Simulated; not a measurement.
# Te4Pt3: Zn on a Pt site

Aim: put Zn on a Pt site into a supercell of Te4Pt3, relax it, and see where its spin, its levels and any extra charge sit.

Program: an electronic-structure code. Level of theory: DFT PBE, scalar-relativistic, plane waves, PAW. These are calculated values, not measurements.

## 1. Starting point

Symmetry: R-3m, No. 166, trigonal system. Conventional cell: a = 3.988 Å, b = 3.988 Å, c = 35.390 Å, α = 90.00°, β = 90.00°, γ = 120.00°. Te (site symmetry 3m) is surrounded by 3 Pt at 2.64 Å. Te (site symmetry 3m) has 3 Pt at 2.67 Å as nearest neighbours. Pt (site symmetry -3m) has 6 Te at 2.67 Å as nearest neighbours. Pt (site symmetry 3m) has 3 Te at 2.64 Å and 3 Pt at 2.73 Å as nearest neighbours.

As a file:

```cif
data_structure
_symmetry_space_group_name_H-M 'P 1'
_symmetry_Int_Tables_number 1
_cell_length_a 6.9074
_cell_length_b 11.9640
_cell_length_c 12.0193
_cell_angle_alpha 90.000
_cell_angle_beta 101.044
_cell_angle_gamma 90.000
_cell_volume 974.88
loop_
_atom_site_label
_atom_site_type_symbol
_atom_site_fract_x
_atom_site_fract_y
_atom_site_fract_z
_atom_site_occupancy
Te1 Te 0.55700 0.66667 0.67100 1
Te2 Te 0.05700 0.83333 0.67100 1
Te3 Te 0.55700 0.33333 0.67100 1
Te4 Te 0.05700 0.50000 0.67100 1
Te5 Te 0.55700 0.00000 0.67100 1
Te6 Te 0.05700 0.16667 0.67100 1
Te7 Te 0.44300 0.66667 0.32900 1
Te8 Te 0.94300 0.83333 0.32900 1
Te9 Te 0.44300 0.33333 0.32900 1
Te10 Te 0.94300 0.50000 0.32900 1
Te11 Te 0.44300 0.00000 0.32900 1
Te12 Te 0.94300 0.16667 0.32900 1
Te13 Te 0.70500 0.66667 0.11500 1
Te14 Te 0.20500 0.83333 0.11500 1
Te15 Te 0.70500 0.33333 0.11500 1
Te16 Te 0.20500 0.50000 0.11500 1
Te17 Te 0.70500 0.00000 0.11500 1
Te18 Te 0.20500 0.16667 0.11500 1
Te19 Te 0.29500 0.66667 0.88500 1
Te20 Te 0.79500 0.83333 0.88500 1
Te21 Te 0.29500 0.33333 0.88500 1
Te22 Te 0.79500 0.50000 0.88500 1
Te23 Te 0.29500 0.00000 0.88500 1
Te24 Te 0.79500 0.16667 0.88500 1
Pt1 Pt 0.00000 0.66667 0.00000 1
Pt2 Pt 0.50000 0.83333 0.00000 1
Pt3 Pt 0.00000 0.33333 0.00000 1
Pt4 Pt 0.50000 0.50000 0.00000 1
Pt5 Pt 0.00000 0.00000 0.00000 1
Pt6 Pt 0.50000 0.16667 0.00000 1
Pt7 Pt 0.85400 0.66667 0.56200 1
Pt8 Pt 0.35400 0.83333 0.56200 1
Pt9 Pt 0.85400 0.33333 0.56200 1
Pt10 Pt 0.35400 0.50000 0.56200 1
Pt11 Pt 0.85400 0.00000 0.56200 1
Pt12 Pt 0.35400 0.16667 0.56200 1
Pt13 Pt 0.14600 0.66667 0.43800 1
Pt14 Pt 0.64600 0.83333 0.43800 1
Pt15 Pt 0.14600 0.33333 0.43800 1
Pt16 Pt 0.64600 0.50000 0.43800 1
Pt17 Pt 0.14600 0.00000 0.43800 1
Pt18 Pt 0.64600 0.16667 0.43800 1
```

The runs take a perfect supercell of 42 atoms; the defect goes to fractional position (0.000, 0.667, 0.000).

## 2. The perfect supercell

input.yaml

```yaml
crystal:
  lattice:
    - [0.0, -6.907419, 1.0e-06]
    - [-11.964, 0.0, 0.0]
    - [0.0, 2.302473, -11.796667]
  atoms:
    - { symbol: Te, position: [0.557, 0.666667, 0.671] }
    - { symbol: Te, position: [0.057, 0.833333, 0.671] }
    - { symbol: Te, position: [0.557, 0.333333, 0.671] }
    - { symbol: Te, position: [0.057, 0.5, 0.671] }
    - { symbol: Te, position: [0.557, 0.0, 0.671] }
    - { symbol: Te, position: [0.057, 0.166667, 0.671] }
    - { symbol: Te, position: [0.443, 0.666667, 0.329] }
    - { symbol: Te, position: [0.943, 0.833333, 0.329] }
    - { symbol: Te, position: [0.443, 0.333333, 0.329] }
    - { symbol: Te, position: [0.943, 0.5, 0.329] }
    - { symbol: Te, position: [0.443, 0.0, 0.329] }
    - { symbol: Te, position: [0.943, 0.166667, 0.329] }
    - { symbol: Te, position: [0.705, 0.666667, 0.115] }
    - { symbol: Te, position: [0.205, 0.833333, 0.115] }
    - { symbol: Te, position: [0.705, 0.333333, 0.115] }
    - { symbol: Te, position: [0.205, 0.5, 0.115] }
    - { symbol: Te, position: [0.705, 0.0, 0.115] }
    - { symbol: Te, position: [0.205, 0.166667, 0.115] }
    - { symbol: Te, position: [0.295, 0.666667, 0.885] }
    - { symbol: Te, position: [0.795, 0.833333, 0.885] }
    - { symbol: Te, position: [0.295, 0.333333, 0.885] }
    - { symbol: Te, position: [0.795, 0.5, 0.885] }
    - { symbol: Te, position: [0.295, 0.0, 0.885] }
    - { symbol: Te, position: [0.795, 0.166667, 0.885] }
    - { symbol: Pt, position: [0.0, 0.666667, 0.0] }
    - { symbol: Pt, position: [0.5, 0.833333, 0.0] }
    - { symbol: Pt, position: [0.0, 0.333333, 0.0] }
    - { symbol: Pt, position: [0.5, 0.5, 0.0] }
    - { symbol: Pt, position: [0.0, 0.0, 0.0] }
    - { symbol: Pt, position: [0.5, 0.166667, 0.0] }
    - { symbol: Pt, position: [0.854, 0.666667, 0.562] }
    - { symbol: Pt, position: [0.354, 0.833333, 0.562] }
    - { symbol: Pt, position: [0.854, 0.333333, 0.562] }
    - { symbol: Pt, position: [0.354, 0.5, 0.562] }
    - { symbol: Pt, position: [0.854, 0.0, 0.562] }
    - { symbol: Pt, position: [0.354, 0.166667, 0.562] }
    - { symbol: Pt, position: [0.146, 0.666667, 0.438] }
    - { symbol: Pt, position: [0.646, 0.833333, 0.438] }
    - { symbol: Pt, position: [0.146, 0.333333, 0.438] }
    - { symbol: Pt, position: [0.646, 0.5, 0.438] }
    - { symbol: Pt, position: [0.146, 0.0, 0.438] }
    - { symbol: Pt, position: [0.646, 0.166667, 0.438] }
basis:
  ecutwfc: 420
  fft_grid_basis: typed
kpoints:
  mp_grid: { grid: [2, 1, 1] }
hamiltonian:
  xc: pbe
  pseudopotentials: { kind: paw }
scf:
  occupations: { method: gaussian, width: 0.05 }
output:
  forces: true
  stress: false
  eigenvalues: true
  bader: false
  write_density: true
  volumetric_format: npy
```

Command:

```
$ dft run input.yaml --threads 8 --pin off --max-ram 16384MiB --backend cpu --events-out ev --progress --plain --runs-dir out
```

The program printed, cut to the lines that bear on the results:

```text
Warning: the atoms were moved onto the symmetric positions of the space group found under crystal.symmetry.tolerance 1.0e-5 (fractional; no operation is sought that the atoms, as they stand in a round, miss by more than twice it, and no atom is moved by as much as it), and the run uses [...]
Warning: RAYON_NUM_THREADS=8 ignored (pool sized by the plan → 8); use --threads N
[...]
Pseudopotentials: kind: paw
Pseudopotential: Te, paw, valence charge 16, recommended cutoff 420 eV (normal), Te.paw
Pseudopotential: Pt, paw, valence charge 18, recommended cutoff 420 eV (normal), Pt.paw
Functional definition: PBE
[...]
Crystal: 42 atoms, lattice volume = 974.881 Å³
Basis set: ecut = 420 eV, 19017 PW (Γ), exchange–correlation on 96×160×162 points (8 copies of the dense FFT grid, shifted against one another)
[...]
SCF iter   8: F=-392947.273182 eV  HF=-392947.273182 eV  |F-HF|=2.62e-8  |Δ(HF+E_count)|=   1.12e-7  Δρ=2.24e-6  dr2=5.92e-8  ethr=1.41e-11  ⟨swp⟩=10.0  Hψ=3479  notcnv=0
[...]
SCF converged after 8 iterations
Free energy (F): -392947.273182 eV
[...]
E sigma→0 (E₀):  -392947.258547 eV
Entropy (-TS):   -0.029270 eV (-0.697 meV/atom)
Fermi energy:    14.415120 eV
[...]
--- Forces (eV/Å), atoms counted from 1 ---
  atom   1  Te     0.00000000    -0.20885410     0.54466462
  atom   2  Te     0.00000000    -0.20885410     0.54466462
  atom   3  Te    -0.00000000    -0.20885410     0.54466462
  atom   4  Te     0.00000000    -0.20885410     0.54466462
  atom   5  Te    -0.00000000    -0.20885410     0.54466462
  atom   6  Te     0.00000000    -0.20885410     0.54466462
  atom   7  Te     0.00000000     0.20885410    -0.54466462
  atom   8  Te     0.00000000     0.20885410    -0.54466462
[...]
--- Band table (eV) ---
[...]
```

Run time: 11 s. Hardware: 8 threads of Arm Neoverse V1, shared host; peak memory 3.6 GiB.

## 3. Relaxing the defect cell

Atoms within 3.2 Å of the site are nudged at random by about 0.03 Å and given small starting moments, so that symmetry and spin can break.

input.yaml: that of step 2 with these lines changed.

```diff
@@ -18,15 +18,15 @@
     - { symbol: Te, position: [0.943, 0.166667, 0.329] }
-    - { symbol: Te, position: [0.705, 0.666667, 0.115] }
-    - { symbol: Te, position: [0.205, 0.833333, 0.115] }
+    - { symbol: Te, position: [0.7123999129, 0.6701817182, 0.1179852491], spin: 0.5 }
+    - { symbol: Te, position: [0.201214884, 0.8326451261, 0.1112804535], spin: 0.5 }
     - { symbol: Te, position: [0.705, 0.333333, 0.115] }
-    - { symbol: Te, position: [0.205, 0.5, 0.115] }
+    - { symbol: Te, position: [0.2003729474, 0.5011600864, 0.1114897276], spin: 0.5 }
     - { symbol: Te, position: [0.705, 0.0, 0.115] }
     - { symbol: Te, position: [0.205, 0.166667, 0.115] }
-    - { symbol: Te, position: [0.295, 0.666667, 0.885] }
-    - { symbol: Te, position: [0.795, 0.833333, 0.885] }
+    - { symbol: Te, position: [0.2924970611, 0.6663716235, 0.8829311894], spin: 0.5 }
+    - { symbol: Te, position: [0.7923285515, 0.835019123, 0.8849855639], spin: 0.5 }
     - { symbol: Te, position: [0.295, 0.333333, 0.885] }
-    - { symbol: Te, position: [0.795, 0.5, 0.885] }
+    - { symbol: Te, position: [0.7868748839, 0.4962303668, 0.8804257796], spin: 0.5 }
     - { symbol: Te, position: [0.295, 0.0, 0.885] }
     - { symbol: Te, position: [0.795, 0.166667, 0.885] }
-    - { symbol: Pt, position: [0.0, 0.666667, 0.0] }
+    - { symbol: Zn, position: [-0.0010714713, 0.6680980288, 1.56978e-05], spin: 0.5 }
     - { symbol: Pt, position: [0.5, 0.833333, 0.0] }
@@ -48,2 +48,4 @@
     - { symbol: Pt, position: [0.646, 0.166667, 0.438] }
+magnetization:
+  spin_polarized: true
 basis:
@@ -61,5 +63,10 @@
   stress: false
-  eigenvalues: true
+  eigenvalues: false
   bader: false
-  write_density: true
+  write_density: false
   volumetric_format: npy
+  populations: true
+relax:
+  adjacent_minimum: "off"
+  max_steps: 30
+  f_tol: 0.05
```

Command:

```
$ dft run input.yaml --threads 8 --pin off --max-ram 16384MiB --backend cpu --events-out ev --progress --plain --runs-dir out
```

The program printed, cut to the lines that bear on the results:

```text
settings of this run that can trade accuracy for cost: output.eigenvalues: false. Do not mix this run's numbers with those of runs without the same settings; the input reference describes each key
Warning: RAYON_NUM_THREADS=8 ignored (pool sized by the plan → 8); use --threads N
[...]
[... 2 set-up lines as earlier in the session ...]
Pseudopotential: Zn, paw, valence charge 12, recommended cutoff 420 eV (normal), Zn.paw
[... 1 set-up line as earlier in the session ...]
[...]
WARN: the starting moments were not kept: the SCF closed with an absolute magnetisation of 3.6e-4 μB, where they sum to 3.5 μB in size (7 sites). That is at most 0.1 of that sum. Measured as dr2_m measures the in/out step, that magnetisation stands 1.4e-9 eV from none, at or under the [...]
    29     Pt     17.7817    -0.0000
    30     Pt     17.8983    -0.0000
    31     Pt     17.8820     0.0000
    32     Pt     17.9003     0.0000
    33     Pt     17.8818     0.0000
    34     Pt     17.9002     0.0000
    35     Pt     17.9131     0.0000
    36     Pt     17.8982    -0.0000
    37     Pt     17.8818    -0.0000
    38     Pt     17.9001    -0.0000
    39     Pt     17.8818     0.0000
    40     Pt     17.8999    -0.0000
    41     Pt     17.9126    -0.0000
  spilling = 0.005833 (of n_electrons = 702.000000)
settings of this run that can trade accuracy for cost: output.eigenvalues: false. Do not mix this run's numbers with those of runs without the same settings; the input reference describes each key
```

Run time: 2.9 min. Hardware: 8 threads of Arm Neoverse V1, shared host; peak memory 6 GiB.

```
step  energy from step 1 (eV)  largest force component (eV/Å)
   1                    0.000                           0.805
   2                   -0.384                           0.416
   3                   -0.521                           0.102
   4                   -0.520                           0.083
   5                   -0.529                           0.073
   6                   -0.533                           0.031
```

(Continued in part 2 of 3.)
